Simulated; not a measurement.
# GaF (triplet): PBE, r2SCAN, PBE0, B3LYP, wB97M-V, HSE06, B2PLYP over vertical spin and charge gaps, cc-pVTZ, part 2 of 3

Gaussian basis; cc-pVTZ, all electrons in the functionals, frozen cores in the correlation of double hybrids and RPA.

## Step 17: B3LYP, charge 0, triplet

in.yaml reads:

```yaml
crystal:
  periodic: [false, false, false]
  atoms:
    - {symbol: F, position_ang: [0.000000, 0.000000, 0.000000]}
    - {symbol: Ga, position_ang: [0.000000, 0.000000, 1.763700]}
basis:
  gaussian: {orbitals: cc-pVTZ}
magnetization: {spin_polarized: true, initial_magnetization: 2}
hamiltonian: {xc: {name: B3LYP}}
```

The run is started by

```bash
dft run in.yaml --threads 1 --pin off --events-out ev --progress --plain --max-ram 2393MiB
```

The program printed, shortened:

```text
Functional definition: B3LYP
  name "B3LYP"
  cite "Stephens, Devlin, Chabalowski & Frisch, J. Phys. Chem. 98, 11623 (1994) doi:10.1021/j100096a001"
  cite "Becke, Phys. Rev. A 38, 3098 (1988) doi:10.1103/PhysRevA.38.3098"
  cite "Lee, Yang & Parr, Phys. Rev. B 37, 785 (1988) doi:10.1103/PhysRevB.37.785"
  cite "Vosko, Wilk & Nusair, Can. J. Phys. 58, 1200 (1980) doi:10.1139/p80-159"
[...]
538 factors; their error is unknown
[...]
mean field -55095.71875057 eV, -2024.7303188638 hartree, gradient 5.2e-5 eV, S^2 2.002287; 1 other end points of the search recorded, 0 dependent functions left out
reference -55095.71892806 eV, -2024.7303253867 hartree; 21, 19 occupied and 52, 54 virtual orbitals, 538 factors
Total energy: -55095.71892806 eV, -2024.7303253867 hartree
```

Wall time 2.7 s (1 thread of Arm Neoverse V1, shared host).

From the report: ⟨S²⟩ of the determinant 2.002 (pure triplet: 2.00).

## Step 18: B3LYP, charge 0, singlet

in.yaml: that of step 17 with these lines changed.

```diff
@@ -7,3 +7,2 @@
   gaussian: {orbitals: cc-pVTZ}
-magnetization: {spin_polarized: true, initial_magnetization: 2}
 hamiltonian: {xc: {name: B3LYP}}
```

Launched as before.

The program printed, shortened:

```text
Functional definition: B3LYP
  name "B3LYP"
  cite "Stephens, Devlin, Chabalowski & Frisch, J. Phys. Chem. 98, 11623 (1994) doi:10.1021/j100096a001"
  cite "Becke, Phys. Rev. A 38, 3098 (1988) doi:10.1103/PhysRevA.38.3098"
  cite "Lee, Yang & Parr, Phys. Rev. B 37, 785 (1988) doi:10.1103/PhysRevB.37.785"
  cite "Vosko, Wilk & Nusair, Can. J. Phys. 58, 1200 (1980) doi:10.1139/p80-159"
[...]
538 factors; their error is unknown
[...]
mean field -55099.82508259 eV, -2024.8812237825 hartree, gradient 1.4e-5 eV, S^2 0.000000; 0 other end points of the search recorded, 0 dependent functions left out
reference -55099.82525104 eV, -2024.8812299728 hartree; 20, 20 occupied and 53, 53 virtual orbitals, 538 factors
Total energy: -55099.82525104 eV, -2024.8812299728 hartree
```

Wall time 0.99 s (1 thread of Arm Neoverse V1, shared host).

From charge 0, triplet: -396.2 kJ/mol.

## Step 19: B3LYP, charge 0, quintet

in.yaml: that of step 18 with these lines changed.

```diff
@@ -7,2 +7,3 @@
   gaussian: {orbitals: cc-pVTZ}
+magnetization: {spin_polarized: true, initial_magnetization: 4}
 hamiltonian: {xc: {name: B3LYP}}
```

Launched as before.

The program printed, shortened:

```text
Functional definition: B3LYP
  name "B3LYP"
  cite "Stephens, Devlin, Chabalowski & Frisch, J. Phys. Chem. 98, 11623 (1994) doi:10.1021/j100096a001"
  cite "Becke, Phys. Rev. A 38, 3098 (1988) doi:10.1103/PhysRevA.38.3098"
  cite "Lee, Yang & Parr, Phys. Rev. B 37, 785 (1988) doi:10.1103/PhysRevB.37.785"
  cite "Vosko, Wilk & Nusair, Can. J. Phys. 58, 1200 (1980) doi:10.1139/p80-159"
[...]
538 factors; their error is unknown
[...]
mean field -55087.89761927 eV, -2024.4428975902 hartree, gradient 2.5e-5 eV, S^2 6.002650; 1 other end points of the search recorded, 0 dependent functions left out
reference -55087.89779787 eV, -2024.4429041533 hartree; 22, 18 occupied and 51, 55 virtual orbitals, 538 factors
Total energy: -55087.89779787 eV, -2024.4429041533 hartree
```

It took 2.2 s on 1 thread of Arm Neoverse V1, shared host.

From the report: ⟨S²⟩ of the determinant 6.003 (pure quintet: 6.00).

From charge 0, triplet: +754.6 kJ/mol.

## Step 20: B3LYP, charge 1, doublet

in.yaml: that of step 19 with these lines changed.

```diff
@@ -7,3 +7,4 @@
   gaussian: {orbitals: cc-pVTZ}
-magnetization: {spin_polarized: true, initial_magnetization: 4}
+total_charge: 1
+magnetization: {spin_polarized: true, initial_magnetization: 1}
 hamiltonian: {xc: {name: B3LYP}}
```

Same command.

The program printed, shortened:

```text
Functional definition: B3LYP
  name "B3LYP"
  cite "Stephens, Devlin, Chabalowski & Frisch, J. Phys. Chem. 98, 11623 (1994) doi:10.1021/j100096a001"
  cite "Becke, Phys. Rev. A 38, 3098 (1988) doi:10.1103/PhysRevA.38.3098"
  cite "Lee, Yang & Parr, Phys. Rev. B 37, 785 (1988) doi:10.1103/PhysRevB.37.785"
  cite "Vosko, Wilk & Nusair, Can. J. Phys. 58, 1200 (1980) doi:10.1139/p80-159"
[...]
538 factors; their error is unknown
[...]
mean field -55089.23993749 eV, -2024.4922268747 hartree, gradient 2.0e-5 eV, S^2 0.754083; 0 other end points of the search recorded, 0 dependent functions left out
reference -55089.24012024 eV, -2024.4922335907 hartree; 20, 19 occupied and 53, 54 virtual orbitals, 538 factors
Total energy: -55089.24012024 eV, -2024.4922335907 hartree
```

Wall time 2.1 s (1 thread of Arm Neoverse V1, shared host).

From the report: ⟨S²⟩ of the determinant 0.754 (pure doublet: 0.75).

From charge 0, triplet: +625.1 kJ/mol.

## Step 21: B3LYP, charge 1, quartet

in.yaml: that of step 20 with these lines changed.

```diff
@@ -8,3 +8,3 @@
 total_charge: 1
-magnetization: {spin_polarized: true, initial_magnetization: 1}
+magnetization: {spin_polarized: true, initial_magnetization: 3}
 hamiltonian: {xc: {name: B3LYP}}
```

The command is unchanged.

The program printed, shortened:

```text
Functional definition: B3LYP
  name "B3LYP"
  cite "Stephens, Devlin, Chabalowski & Frisch, J. Phys. Chem. 98, 11623 (1994) doi:10.1021/j100096a001"
  cite "Becke, Phys. Rev. A 38, 3098 (1988) doi:10.1103/PhysRevA.38.3098"
  cite "Lee, Yang & Parr, Phys. Rev. B 37, 785 (1988) doi:10.1103/PhysRevB.37.785"
  cite "Vosko, Wilk & Nusair, Can. J. Phys. 58, 1200 (1980) doi:10.1139/p80-159"
[...]
538 factors; their error is unknown
[...]
mean field -55081.45682084 eV, -2024.2062026134 hartree, gradient 2.4e-6 eV, S^2 3.752479; 6 other end points of the search recorded, 0 dependent functions left out
reference -55081.45700319 eV, -2024.2062093148 hartree; 21, 18 occupied and 52, 55 virtual orbitals, 538 factors
Total energy: -55081.45700319 eV, -2024.2062093148 hartree
```

It took 13 s on 1 thread of Arm Neoverse V1, shared host.

From the report: ⟨S²⟩ of the determinant 3.752 (pure quartet: 3.75).

From charge 0, triplet: +1376.1 kJ/mol.

## Step 22: wB97M-V, charge 0, triplet

in.yaml reads:

```yaml
crystal:
  periodic: [false, false, false]
  atoms:
    - {symbol: F, position_ang: [0.000000, 0.000000, 0.000000]}
    - {symbol: Ga, position_ang: [0.000000, 0.000000, 1.763700]}
basis:
  gaussian: {orbitals: cc-pVTZ}
magnetization: {spin_polarized: true, initial_magnetization: 2}
hamiltonian: {xc: {name: wB97M-V}}
output: {orbitals: {seedname: orbitals}}
```

Launched as before.

The program printed, shortened:

```text
Functional definition: wB97M-V
  name "wB97M-V"
  cite "Mardirossian & Head-Gordon, J. Chem. Phys. 144, 214110 (2016) doi:10.1063/1.4952647"
  cite "Becke, J. Chem. Phys. 107, 8554 (1997) doi:10.1063/1.475007"
  cite "Vydrov & Van Voorhis, J. Chem. Phys. 133, 244103 (2010) doi:10.1063/1.3521275"
  # Of w^i u^j: cxij and so on, Table III.
[...]
  gx(w, u) = 1 - cx + cx01*u + cx10*w
[...]
      + integral(e_c_pw_mod_opposite_spin*gos(b97_w_opposite, b97_u_opposite)) + vv10(b, c)
526 factors; their error is unknown
109 factors; integrals over basis functions are off by at most 3.3e-5 eV
[...]
mean field -55090.87639999 eV, -2024.5523657624 hartree, gradient 7.2e-5 eV, S^2 2.002987; 0 other end points of the search recorded, 0 dependent functions left out
reference -55090.87643244 eV, -2024.5523669549 hartree; 21, 19 occupied and 52, 54 virtual orbitals, 526 factors
Total energy: -55090.87643244 eV, -2024.5523669549 hartree
```

Run time: 7.5 s. Hardware: 1 thread of Arm Neoverse V1, shared host.

From the report: ⟨S²⟩ of the determinant 2.003 (pure triplet: 2.00).

## Step 23: wB97M-V, charge 0, singlet

in.yaml: that of step 22 with these lines changed.

```diff
@@ -7,3 +7,2 @@
   gaussian: {orbitals: cc-pVTZ}
-magnetization: {spin_polarized: true, initial_magnetization: 2}
 hamiltonian: {xc: {name: wB97M-V}}
```

Launched as before.

The program printed, shortened:

```text
Functional definition: wB97M-V
  name "wB97M-V"
  cite "Mardirossian & Head-Gordon, J. Chem. Phys. 144, 214110 (2016) doi:10.1063/1.4952647"
  cite "Becke, J. Chem. Phys. 107, 8554 (1997) doi:10.1063/1.475007"
  cite "Vydrov & Van Voorhis, J. Chem. Phys. 133, 244103 (2010) doi:10.1063/1.3521275"
  # Of w^i u^j: cxij and so on, Table III.
[...]
  gx(w, u) = 1 - cx + cx01*u + cx10*w
[...]
      + integral(e_c_pw_mod_opposite_spin*gos(b97_w_opposite, b97_u_opposite)) + vv10(b, c)
526 factors; their error is unknown
109 factors; integrals over basis functions are off by at most 3.3e-5 eV
[...]
mean field -55094.97860137 eV, -2024.7031188826 hartree, gradient 1.0e-5 eV, S^2 0.000000; 0 other end points of the search recorded, 0 dependent functions left out
reference -55094.97863653 eV, -2024.7031201748 hartree; 20, 20 occupied and 53, 53 virtual orbitals, 526 factors
Total energy: -55094.97863653 eV, -2024.7031201748 hartree
```

Run time: 3.7 s. Hardware: 1 thread of Arm Neoverse V1, shared host.

From charge 0, triplet: -395.8 kJ/mol.

## Step 24: wB97M-V, charge 0, quintet

in.yaml: that of step 23 with these lines changed.

```diff
@@ -7,3 +7,4 @@
   gaussian: {orbitals: cc-pVTZ}
+magnetization: {spin_polarized: true, initial_magnetization: 4}
 hamiltonian: {xc: {name: wB97M-V}}
-output: {orbitals: {seedname: orbitals}}
+output: {forces: true, orbitals: {seedname: orbitals}}
```

The command is unchanged.

The program printed:

```text
Functional definition: wB97M-V
  name "wB97M-V"
  cite "Mardirossian & Head-Gordon, J. Chem. Phys. 144, 214110 (2016) doi:10.1063/1.4952647"
  cite "Becke, J. Chem. Phys. 107, 8554 (1997) doi:10.1063/1.475007"
  cite "Vydrov & Van Voorhis, J. Chem. Phys. 133, 244103 (2010) doi:10.1063/1.3521275"
  # Of w^i u^j: cxij and so on, Table III.
  parameter omega = 0.3/bohr
  parameter cx = 0.15
  parameter cx01 = 1.007
  parameter cx10 = 0.259
  parameter css00 = 0.443
  parameter css04 = -1.437
  parameter css10 = -4.535
  parameter css20 = -3.390
  parameter css43 = 4.278
  parameter cos00 = 1.000
  parameter cos10 = 1.358
  parameter cos20 = 2.924
  parameter cos21 = -8.812
  parameter cos60 = -1.390
  parameter cos61 = 9.142
  parameter b = 6.0
  parameter c = 0.01
  gx(w, u) = 1 - cx + cx01*u + cx10*w
  gss(w, u) = css00 + css04*u^4 + css10*w + css20*w^2 + css43*w^4*u^3
  gos(w, u) = cos00 + cos10*w + (cos20 + cos21*u)*w^2 + (cos60 + cos61*u)*w^6
  exchange = spin_sum(e_x_unif_sr(omega)*gx(b97_w, b97_u_x)) + cx*exact_x_sr(omega) + exact_x_lr(omega)
  correlation = spin_sum(e_c_pw_mod_same_spin*gss(b97_w, b97_u_same))
      + integral(e_c_pw_mod_opposite_spin*gos(b97_w_opposite, b97_u_opposite)) + vv10(b, c)
526 factors; their error is unknown
109 factors; integrals over basis functions are off by at most 3.3e-5 eV
mean field evaluation 1: about -55080.9507 eV, gradient 1.8e1 eV
mean field evaluation 2: about -55082.4134 eV, gradient 1.6e1 eV
mean field evaluation 4: about -55083.0969 eV, gradient 8.0e-1 eV
mean field evaluation 8: about -55083.1064 eV, gradient 1.7e-2 eV
mean field evaluation 16: about -55083.2196 eV, gradient 5.5e-5 eV
mean field -55083.21964038 eV, -2024.2709850367 hartree, gradient 5.5e-5 eV, S^2 6.002914; 1 other end points of the search recorded, 0 dependent functions left out
the calculation of the forces begins
reference -55083.21967059 eV, -2024.2709861471 hartree; 22, 18 occupied and 51, 55 virtual orbitals, 526 factors
Total energy: -55083.21967059 eV, -2024.2709861471 hartree
Atom 0 at     0.000000     0.000000     0.000000 Å, force    -0.000000     0.000000    -6.121597 eV/Å
Atom 1 at     0.000000     0.000000     1.763700 Å, force     0.000000    -0.000000     6.121597 eV/Å
Dipole moment:    -0.000000    -0.000000    -0.476368 e Å
```

Wall time 22 s (1 thread of Arm Neoverse V1, shared host).

From the report: ⟨S²⟩ of the determinant 6.003 (pure quintet: 6.00).

From charge 0, triplet: +738.8 kJ/mol.

## Step 25: wB97M-V, charge 1, doublet

in.yaml: that of step 24 with these lines changed.

```diff
@@ -7,3 +7,4 @@
   gaussian: {orbitals: cc-pVTZ}
-magnetization: {spin_polarized: true, initial_magnetization: 4}
+total_charge: 1
+magnetization: {spin_polarized: true, initial_magnetization: 1}
 hamiltonian: {xc: {name: wB97M-V}}
```

The command is unchanged.

The program printed:

```text
Functional definition: wB97M-V
  name "wB97M-V"
  cite "Mardirossian & Head-Gordon, J. Chem. Phys. 144, 214110 (2016) doi:10.1063/1.4952647"
  cite "Becke, J. Chem. Phys. 107, 8554 (1997) doi:10.1063/1.475007"
  cite "Vydrov & Van Voorhis, J. Chem. Phys. 133, 244103 (2010) doi:10.1063/1.3521275"
  # Of w^i u^j: cxij and so on, Table III.
  parameter omega = 0.3/bohr
  parameter cx = 0.15
  parameter cx01 = 1.007
  parameter cx10 = 0.259
  parameter css00 = 0.443
  parameter css04 = -1.437
  parameter css10 = -4.535
  parameter css20 = -3.390
  parameter css43 = 4.278
  parameter cos00 = 1.000
  parameter cos10 = 1.358
  parameter cos20 = 2.924
  parameter cos21 = -8.812
  parameter cos60 = -1.390
  parameter cos61 = 9.142
  parameter b = 6.0
  parameter c = 0.01
  gx(w, u) = 1 - cx + cx01*u + cx10*w
  gss(w, u) = css00 + css04*u^4 + css10*w + css20*w^2 + css43*w^4*u^3
  gos(w, u) = cos00 + cos10*w + (cos20 + cos21*u)*w^2 + (cos60 + cos61*u)*w^6
  exchange = spin_sum(e_x_unif_sr(omega)*gx(b97_w, b97_u_x)) + cx*exact_x_sr(omega) + exact_x_lr(omega)
  correlation = spin_sum(e_c_pw_mod_same_spin*gss(b97_w, b97_u_same))
      + integral(e_c_pw_mod_opposite_spin*gos(b97_w_opposite, b97_u_opposite)) + vv10(b, c)
526 factors; their error is unknown
109 factors; integrals over basis functions are off by at most 3.3e-5 eV
mean field evaluation 1: about -55067.9528 eV, gradient 7.4e1 eV
mean field evaluation 2: about -54910.1580 eV, gradient 1.8e2 eV
mean field evaluation 4: about -55084.2732 eV, gradient 3.1e0 eV
mean field evaluation 8: about -55084.3611 eV, gradient 9.1e-2 eV
mean field evaluation 16: about -55084.4739 eV, gradient 3.8e-5 eV
mean field -55084.47389391 eV, -2024.3170780036 hartree, gradient 3.8e-5 eV, S^2 0.755849; 0 other end points of the search recorded, 0 dependent functions left out
the calculation of the forces begins
reference -55084.47393609 eV, -2024.3170795537 hartree; 20, 19 occupied and 53, 54 virtual orbitals, 526 factors
Total energy: -55084.47393609 eV, -2024.3170795537 hartree
Atom 0 at     0.000000     0.000000     0.000000 Å, force     0.000000     0.000000     1.285538 eV/Å
Atom 1 at     0.000000     0.000000     1.763700 Å, force    -0.000000    -0.000000    -1.285538 eV/Å
Dipole moment:    -0.000000    -0.000000     0.791639 e Å
```

Wall time 8 s (1 thread of Arm Neoverse V1, shared host).

From the report: ⟨S²⟩ of the determinant 0.756 (pure doublet: 0.75).

From charge 0, triplet: +617.7 kJ/mol.

## Step 26: wB97M-V, charge 1, quartet

in.yaml: that of step 25 with these lines changed.

```diff
@@ -8,3 +8,3 @@
 total_charge: 1
-magnetization: {spin_polarized: true, initial_magnetization: 1}
+magnetization: {spin_polarized: true, initial_magnetization: 3}
 hamiltonian: {xc: {name: wB97M-V}}
```

The command is unchanged.

The program printed:

```text
Functional definition: wB97M-V
  name "wB97M-V"
  cite "Mardirossian & Head-Gordon, J. Chem. Phys. 144, 214110 (2016) doi:10.1063/1.4952647"
  cite "Becke, J. Chem. Phys. 107, 8554 (1997) doi:10.1063/1.475007"
  cite "Vydrov & Van Voorhis, J. Chem. Phys. 133, 244103 (2010) doi:10.1063/1.3521275"
  # Of w^i u^j: cxij and so on, Table III.
  parameter omega = 0.3/bohr
  parameter cx = 0.15
  parameter cx01 = 1.007
  parameter cx10 = 0.259
  parameter css00 = 0.443
  parameter css04 = -1.437
  parameter css10 = -4.535
  parameter css20 = -3.390
  parameter css43 = 4.278
  parameter cos00 = 1.000
  parameter cos10 = 1.358
  parameter cos20 = 2.924
  parameter cos21 = -8.812
  parameter cos60 = -1.390
  parameter cos61 = 9.142
  parameter b = 6.0
  parameter c = 0.01
  gx(w, u) = 1 - cx + cx01*u + cx10*w
  gss(w, u) = css00 + css04*u^4 + css10*w + css20*w^2 + css43*w^4*u^3
  gos(w, u) = cos00 + cos10*w + (cos20 + cos21*u)*w^2 + (cos60 + cos61*u)*w^6
  exchange = spin_sum(e_x_unif_sr(omega)*gx(b97_w, b97_u_x)) + cx*exact_x_sr(omega) + exact_x_lr(omega)
  correlation = spin_sum(e_c_pw_mod_same_spin*gss(b97_w, b97_u_same))
      + integral(e_c_pw_mod_opposite_spin*gos(b97_w_opposite, b97_u_opposite)) + vv10(b, c)
526 factors; their error is unknown
109 factors; integrals over basis functions are off by at most 3.3e-5 eV
mean field evaluation 1: about -55072.8477 eV, gradient 3.7e1 eV
mean field evaluation 2: about -55074.0887 eV, gradient 3.2e1 eV
mean field evaluation 4: about -55076.7017 eV, gradient 5.2e-1 eV
mean field evaluation 8: about -55076.8159 eV, gradient 1.3e-2 eV
mean field evaluation 16: about -55076.8159 eV, gradient 3.7e-5 eV
mean field -55076.81594646 eV, -2024.0356536256 hartree, gradient 5.5e-7 eV, S^2 3.752817; 2 other end points of the search recorded, 0 dependent functions left out
the calculation of the forces begins
reference -55076.81598164 eV, -2024.0356549185 hartree; 21, 18 occupied and 52, 55 virtual orbitals, 526 factors
Total energy: -55076.81598164 eV, -2024.0356549185 hartree
Atom 0 at     0.000000     0.000000     0.000000 Å, force     0.000000     0.000000    -5.582919 eV/Å
Atom 1 at     0.000000     0.000000     1.763700 Å, force    -0.000000    -0.000000     5.582919 eV/Å
Dipole moment:    -0.000000    -0.000000    -0.131982 e Å
```

It took 28 s on 1 thread of Arm Neoverse V1, shared host.

From the report: ⟨S²⟩ of the determinant 3.753 (pure quartet: 3.75).

From charge 0, triplet: +1356.6 kJ/mol.

## Step 27: HSE06, charge 0, triplet

in.yaml reads:

```yaml
crystal:
  periodic: [false, false, false]
  atoms:
    - {symbol: F, position_ang: [0.000000, 0.000000, 0.000000]}
    - {symbol: Ga, position_ang: [0.000000, 0.000000, 1.763700]}
basis:
  gaussian: {orbitals: cc-pVTZ}
magnetization: {spin_polarized: true, initial_magnetization: 2}
hamiltonian: {xc: {name: HSE06}}
```

Launched as before.

The program printed, shortened:

```text
Functional definition: HSE06
  name "HSE06"
  cite "Heyd, Scuseria & Ernzerhof, J. Chem. Phys. 118, 8207 (2003) doi:10.1063/1.1564060"
  cite "Krukau, Vydrov, Izmaylov & Scuseria, J. Chem. Phys. 125, 224106 (2006) doi:10.1063/1.2404663"
  cite "Heyd & Scuseria, J. Chem. Phys. 120, 7274 (2004) doi:10.1063/1.1668634"
  cite "Ernzerhof & Perdew, J. Chem. Phys. 109, 3313 (1998) doi:10.1063/1.476928"
[...]
546 factors; their error is unknown
38 factors; integrals over basis functions are off by at most 5.4e-6 eV
[...]
mean field -55084.85063812 eV, -2024.3309230982 hartree, gradient 6.0e-6 eV, S^2 2.002609; 1 other end points of the search recorded, 0 dependent functions left out
reference -55084.85067269 eV, -2024.3309243685 hartree; 21, 19 occupied and 52, 54 virtual orbitals, 546 factors
Total energy: -55084.85067269 eV, -2024.3309243685 hartree
```

It took 2.8 s on 1 thread of Arm Neoverse V1, shared host.

From the report: ⟨S²⟩ of the determinant 2.003 (pure triplet: 2.00).

## Step 28: HSE06, charge 0, quintet

in.yaml: that of step 27 with these lines changed.

```diff
@@ -7,3 +7,3 @@
   gaussian: {orbitals: cc-pVTZ}
-magnetization: {spin_polarized: true, initial_magnetization: 2}
+magnetization: {spin_polarized: true, initial_magnetization: 4}
 hamiltonian: {xc: {name: HSE06}}
```

Same command.

The program printed, shortened:

```text
Functional definition: HSE06
  name "HSE06"
  cite "Heyd, Scuseria & Ernzerhof, J. Chem. Phys. 118, 8207 (2003) doi:10.1063/1.1564060"
  cite "Krukau, Vydrov, Izmaylov & Scuseria, J. Chem. Phys. 125, 224106 (2006) doi:10.1063/1.2404663"
  cite "Heyd & Scuseria, J. Chem. Phys. 120, 7274 (2004) doi:10.1063/1.1668634"
  cite "Ernzerhof & Perdew, J. Chem. Phys. 109, 3313 (1998) doi:10.1063/1.476928"
[...]
546 factors; their error is unknown
38 factors; integrals over basis functions are off by at most 5.4e-6 eV
[...]
mean field -55077.35293094 eV, -2024.0553874413 hartree, gradient 3.4e-5 eV, S^2 6.003140; 1 other end points of the search recorded, 0 dependent functions left out
reference -55077.35296533 eV, -2024.0553887053 hartree; 22, 18 occupied and 51, 55 virtual orbitals, 546 factors
Total energy: -55077.35296533 eV, -2024.0553887053 hartree
```

It took 2.6 s on 1 thread of Arm Neoverse V1, shared host.

From the report: ⟨S²⟩ of the determinant 6.003 (pure quintet: 6.00).

From charge 0, triplet: +723.4 kJ/mol.

## Step 29: B2PLYP, charge 0, triplet

in.yaml reads:

```yaml
crystal:
  periodic: [false, false, false]
  atoms:
    - {symbol: F, position_ang: [0.000000, 0.000000, 0.000000]}
    - {symbol: Ga, position_ang: [0.000000, 0.000000, 1.763700]}
basis:
  gaussian: {orbitals: cc-pVTZ}
magnetization: {spin_polarized: true, initial_magnetization: 2}
hamiltonian: {xc: {name: B2PLYP}}
correlation: {electrons: outside_noble_gas}
```

Same command.

The program printed, shortened:

```text
Functional definition: B2PLYP
  name "B2PLYP"
  cite "Grimme, J. Chem. Phys. 124, 034108 (2006) doi:10.1063/1.2148954"
  cite "Becke, Phys. Rev. A 38, 3098 (1988) doi:10.1103/PhysRevA.38.3098"
  cite "Lee, Yang & Parr, Phys. Rev. B 37, 785 (1988) doi:10.1103/PhysRevB.37.785"
[...]
478 factors; integrals over basis functions are off by at most 1.4e-3 eV
[...]
mean field -55079.33567620 eV, -2024.1282519858 hartree, gradient 2.1e-6 eV, S^2 2.003704; 0 other end points of the search recorded, 0 dependent functions left out
15 core orbitals not correlated, not the lowest: weight in the atoms' cores, before any rotation towards them, 0.966 or more for the frozen orbitals, at most 0.041 for the correlated occupied ones
reference -55079.33578786 eV, -2024.1282560893 hartree; 6, 4 occupied and 52, 54 virtual orbitals, 478 factors
second order -9.47946421 eV of doubles, -0.00000000 eV of singles
Total energy: -55081.89524320 eV, -2024.2223143380 hartree
```

Run time: 3 s. Hardware: 1 thread of Arm Neoverse V1, shared host.

From the report: ⟨S²⟩ of the determinant 2.004 (pure triplet: 2.00).

(Part 2 of 3 ends here.)
